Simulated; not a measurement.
# Ge₂H₂+ (doublet): one geometry, many settings

Aim: run Ge₂H₂+ (doublet) at one geometry under a spread of methods and options, and see what each costs and gives.

The runs use an electronic-structure code, Gaussian basis; the settings change from run to run.

16 further runs of the same task are left out: 6 that didn't finish, 10 set aside as unsound or not needed.

### Step 1. The system

The geometry is a PBE0/def2-TZVP stationary point (not a proven minimum) of the parent state, kept for this charge and spin. No spin-orbit coupling is included. The filled d shell of Ge may be among the frozen orbitals whatever the setting's name suggests; the logs give the count.

4 atoms, charge 1, spin multiplicity 2.

Atoms are counted from 1 here; the program's logs count them from 0.

Bond lengths: Ge1–Ge2 2.289 Å, Ge1–H3 1.538 Å, Ge1–H4 1.538 Å. Angles: Ge2–Ge1–H3 124.9°, Ge2–Ge1–H4 124.9°, H3–Ge1–H4 110.3°.

### Step 2. BCCD on UHF/cc-pVDZ

in.yaml

```yaml
crystal:
  periodic: [false, false, false]
  atoms:
    - {symbol: Ge, position_ang: [0.000000, 0.000000, 1.116883]}
    - {symbol: Ge, position_ang: [0.000000, 0.000000, -1.172282]}
    - {symbol: H, position_ang: [0.000000, 1.262069, 1.996235]}
    - {symbol: H, position_ang: [0.000000, -1.262069, 1.996235]}
basis:
  gaussian: {orbitals: cc-pVDZ}
total_charge: 1
magnetization: {spin_polarized: true, initial_magnetization: 1}
correlation: {method: bccd, electrons: outside_noble_gas}
```

Command:

```bash
> dft run in.yaml --threads 1 --pin off --events-out ev --progress --plain --max-ram 2393MiB
```

Output, cut to the lines that bear on the results:

```text
Functional definition: HF
  name "HF"
  cite "Fock, Z. Phys. 61, 126 (1930) doi:10.1007/BF01340294"
  parent pbe
[...]
742 factors; integrals over basis functions are off by at most 1.2e-3 eV
[...]
mean field -112968.83431958 eV, -4151.5280882183 hartree, gradient 2.3e-6 eV, S^2 0.757832; 19 other end points of the search recorded, 0 dependent functions left out
determinant -112968.83431958 eV, -4151.5280882183 hartree, with singles and doubles -112973.30340274 eV, -4151.6923239951 hartree
determinant -112967.88413142 eV, -4151.4931694477 hartree, with singles and doubles -112972.19321972 eV, -4151.6515255217 hartree
determinant -112967.22142812 eV, -4151.4688155507 hartree, with singles and doubles -112971.32873878 eV, -4151.6197564331 hartree
determinant -112967.07382459 eV, -4151.4633912209 hartree, with singles and doubles -112971.58161743 eV, -4151.6290495522 hartree
determinant -112967.00229111 eV, -4151.4607624140 hartree, with singles and doubles -112971.22636757 eV, -4151.6159943606 hartree
determinant -112966.86922442 eV, -4151.4558723034 hartree, with singles and doubles -112971.61953081 eV, -4151.6304428433 hartree
determinant -112966.84906300 eV, -4151.4551313849 hartree, with singles and doubles -112971.15321491 eV, -4151.6133060501 hartree
determinant -112965.38619129 eV, -4151.4013718409 hartree, with singles and doubles -112969.51970500 eV, -4151.5532756681 hartree
28 core orbitals not correlated: weight in the atoms' cores, before any rotation towards them, 0.999 or more for the frozen orbitals, at most 0.000 for the correlated occupied ones
reference -112968.83431958 eV, -4151.5280882183 hartree; 5, 4 occupied and 31, 32 virtual orbitals, 742 factors
second order -3.48321056 eV of doubles, -0.00000000 eV of singles
cycle   1  -4.46460827 eV  change    4.5e-3 eV  update   4.9e-3
[...]
cycle   8  -4.46291292 eV  change   -5.3e-6 eV  update   9.5e-6
Total energy: -112973.29723249 eV, -4151.6920972429 hartree
```

Run time: 21 s. Hardware: 1 thread of Arm Neoverse V2, shared host.

From the report: ⟨S²⟩ of the determinant 0.758 (pure doublet: 0.75); correlation -4.4629 eV; largest double amplitude 0.07.

### Step 3. MP2 on ROHF/cc-pVDZ

in.yaml, as its differences from that of step 2:

```diff
@@ -10,3 +10,4 @@
 total_charge: 1
-magnetization: {spin_polarized: true, initial_magnetization: 1}
-correlation: {method: bccd, electrons: outside_noble_gas}
+magnetization: {spin_polarized: false, initial_magnetization: 1}
+correlation: {method: mp2, electrons: outside_noble_gas}
+accuracy: high
```

Launched as before.

Output, cut to the lines that bear on the results:

```text
Functional definition: HF
  name "HF"
  cite "Fock, Z. Phys. 61, 126 (1930) doi:10.1007/BF01340294"
  parent pbe
[...]
1323 factors; integrals over basis functions are off by at most 4.4e-9 eV
[...]
mean field -112968.77679146 eV, -4151.5259740990 hartree, gradient 4.2e-8 eV, S^2 0.750000; 8 other end points of the search recorded, 0 dependent functions left out
[...]
28 core orbitals not correlated: weight in the atoms' cores, before any rotation towards them, 0.999 or more for the frozen orbitals, at most 0.000 for the correlated occupied ones
reference -112968.77679146 eV, -4151.5259740990 hartree; 5, 4 occupied and 31, 32 virtual orbitals, 1323 factors
second order -3.51232375 eV of doubles, -0.03329938 eV of singles
Total energy: -112972.32241459 eV, -4151.6562733457 hartree
```

It took 13 s on 1 thread of Arm Neoverse V2, shared host.

### Step 4. NEVPT2(7,4)/STO-3G

in.yaml, as its differences from that of step 3:

```diff
@@ -8,6 +8,6 @@
 basis:
-  gaussian: {orbitals: cc-pVDZ}
+  gaussian: {orbitals: STO-3G}
 total_charge: 1
 magnetization: {spin_polarized: false, initial_magnetization: 1}
-correlation: {method: mp2, electrons: outside_noble_gas}
-accuracy: high
+correlation: {method: sc_nevpt2, electrons: outside_noble_gas, active_space: {window: {electrons: 7, orbitals: 4}}}
+scf: {lower_state_search: off}
```

The command is unchanged.

Output, cut to the lines that bear on the results:

```text
Functional definition: HF
  name "HF"
  cite "Fock, Z. Phys. 61, 126 (1930) doi:10.1007/BF01340294"
  parent pbe
[...]
375 factors; integrals over basis functions are off by at most 2.1e-5 eV
[...]
mean field -111687.12367567 eV, -4104.4260908293 hartree, gradient 1.5e-6 eV, S^2 0.750000; 0 other end points of the search recorded, 0 dependent functions left out
reference -111687.12367567 eV, -4104.4260908293 hartree; 33, 32 occupied and 5, 6 virtual orbitals, 375 factors
state -111687.12367567 eV, -4104.4260908293 hartree
state -111687.12367567 eV, -4104.4260908293 hartree; corrected -111688.33425341 eV, -4104.4705787409 hartree
WARN: 3 active orbitals are nearly empty or full. The corrections depend on them more than the energy does, and are more stable in an active space without them
Total energy: -111688.33425341 eV, -4104.4705787409 hartree
Checks for a lower state left out: stability, starts, cluster_reference, orbital_swaps, neighbouring_geometries, increment
```

Run time: 0.69 s. Hardware: 1 thread of Arm Neoverse V2, shared host.

From the report: 1 determinant; active occupations 2.00, 2.00, 2.00, 1.00. The report marks this result as in doubt.

### Step 5. BCCD(T) on ROHF/cc-pVDZ

in.yaml, as its differences from that of step 4:

```diff
@@ -8,6 +8,7 @@
 basis:
-  gaussian: {orbitals: STO-3G}
+  gaussian: {orbitals: cc-pVDZ}
 total_charge: 1
 magnetization: {spin_polarized: false, initial_magnetization: 1}
-correlation: {method: sc_nevpt2, electrons: outside_noble_gas, active_space: {window: {electrons: 7, orbitals: 4}}}
-scf: {lower_state_search: off}
+correlation: {method: bccd_t, electrons: outside_noble_gas}
+accuracy: high
+scf: {lower_state_search: full}
```

The command is unchanged.

Output, cut to the lines that bear on the results:

```text
Functional definition: HF
  name "HF"
  cite "Fock, Z. Phys. 61, 126 (1930) doi:10.1007/BF01340294"
  parent pbe
[...]
1323 factors; integrals over basis functions are off by at most 4.4e-9 eV
[...]
mean field -112968.77679146 eV, -4151.5259740990 hartree, gradient 4.2e-8 eV, S^2 0.750000; 13 other end points of the search recorded, 0 dependent functions left out
[...]
determinant -112968.77679146 eV, -4151.5259740990 hartree, with singles and doubles -112973.30001755 eV, -4151.6921995920 hartree
determinant -112967.79153209 eV, -4151.4897664850 hartree, with singles and doubles -112972.18807504 eV, -4151.6513364584 hartree
determinant -112966.72401854 eV, -4151.4505360855 hartree, with singles and doubles -112971.60984113 eV, -4151.6300867541 hartree
28 core orbitals not correlated: weight in the atoms' cores, before any rotation towards them, 0.999 or more for the frozen orbitals, at most 0.000 for the correlated occupied ones
reference -112968.77679146 eV, -4151.5259740990 hartree; 5, 4 occupied and 31, 32 virtual orbitals, 1323 factors
second order -3.51232375 eV of doubles, -0.03329938 eV of singles
cycle   1  -4.52035553 eV  change    2.9e-3 eV  update   4.6e-3
[...]
cycle  21  -4.51871521 eV  change  -1.9e-10 eV  update  5.6e-10
perturbative correction -0.13785567 eV, -0.0050661024 hartree
Total energy: -112973.43336234 eV, -4151.6970999225 hartree
```

Run time: 20 s. Hardware: 1 thread of Arm Neoverse V2, shared host.

From the report: correlation -4.6566 eV; largest double amplitude 0.07.

### Step 6. CCSDT on ROHF/cc-pVDZ

in.yaml, as its differences from that of step 5:

```diff
@@ -11,4 +11,3 @@
 magnetization: {spin_polarized: false, initial_magnetization: 1}
-correlation: {method: bccd_t, electrons: outside_noble_gas}
-accuracy: high
-scf: {lower_state_search: full}
+correlation: {method: ccsdt, electrons: outside_noble_gas}
+scf: {lower_state_search: light}
```

Same command.

Output, cut to the lines that bear on the results:

```text
Functional definition: HF
  name "HF"
  cite "Fock, Z. Phys. 61, 126 (1930) doi:10.1007/BF01340294"
  parent pbe
[...]
1265 factors; integrals over basis functions are off by at most 2.2e-7 eV
[...]
mean field -112968.77679118 eV, -4151.5259740886 hartree, gradient 6.5e-6 eV, S^2 0.750000; 8 other end points of the search recorded, 0 dependent functions left out
[...]
determinant -112968.77679118 eV, -4151.5259740886 hartree, with singles and doubles -112973.30001750 eV, -4151.6921995901 hartree
determinant -112967.79153182 eV, -4151.4897664749 hartree, with singles and doubles -112972.18807443 eV, -4151.6513364359 hartree
determinant -112966.72401825 eV, -4151.4505360750 hartree, with singles and doubles -112971.60984155 eV, -4151.6300867696 hartree
28 core orbitals not correlated: weight in the atoms' cores, before any rotation towards them, 0.999 or more for the frozen orbitals, at most 0.000 for the correlated occupied ones
reference -112968.77679118 eV, -4151.5259740886 hartree; 5, 4 occupied and 31, 32 virtual orbitals, 1265 factors
second order -3.51232374 eV of doubles, -0.03329937 eV of singles
cycle   1  -4.22475007 eV  change   -6.8e-1 eV  update   8.2e-2
[...]
cycle  17  -4.68889528 eV  change    3.9e-7 eV  update   4.4e-7
Total energy: -112973.46568646 eV, -4151.6982878119 hartree
```

Run time: 22 s. Hardware: 1 thread of Arm Neoverse V2, shared host; peak memory 0.25 GiB.

From the report: correlation -4.6889 eV; T1 0.022; largest double amplitude 0.08.

### Step 7. BCCD on ROHF/cc-pVDZ

in.yaml, as its differences from that of step 6:

```diff
@@ -11,3 +11,4 @@
 magnetization: {spin_polarized: false, initial_magnetization: 1}
-correlation: {method: ccsdt, electrons: outside_noble_gas}
-scf: {lower_state_search: light}
+correlation: {method: bccd, electrons: outside_noble_gas}
+accuracy: high
+output: {forces: true}
```

The command is unchanged.

Output, cut to the lines that bear on the results:

```text
Functional definition: HF
  name "HF"
  cite "Fock, Z. Phys. 61, 126 (1930) doi:10.1007/BF01340294"
  parent pbe
[...]
1323 factors; integrals over basis functions are off by at most 4.4e-9 eV
[...]
mean field -112968.77679146 eV, -4151.5259740990 hartree, gradient 4.2e-8 eV, S^2 0.750000; 8 other end points of the search recorded, 0 dependent functions left out
[...]
determinant -112968.77679146 eV, -4151.5259740990 hartree, with singles and doubles -112973.30001755 eV, -4151.6921995920 hartree
determinant -112967.79153209 eV, -4151.4897664850 hartree, with singles and doubles -112972.18807504 eV, -4151.6513364584 hartree
determinant -112966.72401854 eV, -4151.4505360855 hartree, with singles and doubles -112971.60984113 eV, -4151.6300867541 hartree
28 core orbitals not correlated: weight in the atoms' cores, before any rotation towards them, 0.999 or more for the frozen orbitals, at most 0.000 for the correlated occupied ones
reference -112968.77679146 eV, -4151.5259740990 hartree; 5, 4 occupied and 31, 32 virtual orbitals, 1323 factors
second order -3.51232375 eV of doubles, -0.03329938 eV of singles
cycle   1  -4.52035553 eV  change    2.9e-3 eV  update   4.6e-3
[...]
cycle  20  -4.51871521 eV  change   5.1e-10 eV  update   1.1e-9
[...]
Total energy: -112973.29550667 eV, -4151.6920338201 hartree
Atom 0 at     0.000000     0.000000     1.116883 Å, force     0.000000     0.000000     2.591596 eV/Å
Atom 1 at     0.000000     0.000000    -1.172282 Å, force    -0.000000     0.000000    -2.426199 eV/Å
Atom 2 at     0.000000     1.262069     1.996235 Å, force    -0.000000     0.086757    -0.082698 eV/Å
Atom 3 at     0.000000    -1.262069     1.996235 Å, force    -0.000000    -0.086757    -0.082698 eV/Å
Dipole moment:    -0.000000     0.000000    -0.008853 e Å
```

Wall time 26 s (1 thread of Arm Neoverse V2, shared host); peak memory 0.31 GiB.

From the report: correlation -4.5187 eV; largest double amplitude 0.07.

### Step 8. The runs in one table

Where basis and cores are those of an earlier UCCSDT(Q)/cc-pVDZ run (-112973.4741 eV), and the state is the same kind, the miss against it is given. † marks a result that the program doubts.

```tsv
level	correlated	functions	energy (eV)	from UCCSDT(Q) (meV)	time
BCCD on UHF/cc-pVDZ	outside noble gas	64	-112973.2972	176.8	21 s
MP2 on ROHF/cc-pVDZ	outside noble gas	64	-112972.3224	1151.6	13 s
NEVPT2(7,4)/STO-3G †	outside noble gas	38	-111688.3343		0.69 s
BCCD(T) on ROHF/cc-pVDZ	outside noble gas	64	-112973.4334	40.7	20 s
CCSDT on ROHF/cc-pVDZ	outside noble gas	64	-112973.4657	8.4	22 s
BCCD on ROHF/cc-pVDZ	outside noble gas	64	-112973.2955	178.5	26 s
```

### Step 9. Outcome

| quantity | value |
| --- | --- |
| runs | 6 |
| quickest | NEVPT2(7,4)/STO-3G †, 0.69 s |
| slowest | BCCD on ROHF/cc-pVDZ, 26 s |

What this shows: Total energies in different bases, with other cores or another treatment of relativity can't be set against each other. BCCD on ROHF/cc-pVDZ took 38 times as long as NEVPT2(7,4)/STO-3G †; the jobs differ in more than the method. Among the correlated runs with a miss given, it spans +8 to +1152 meV.
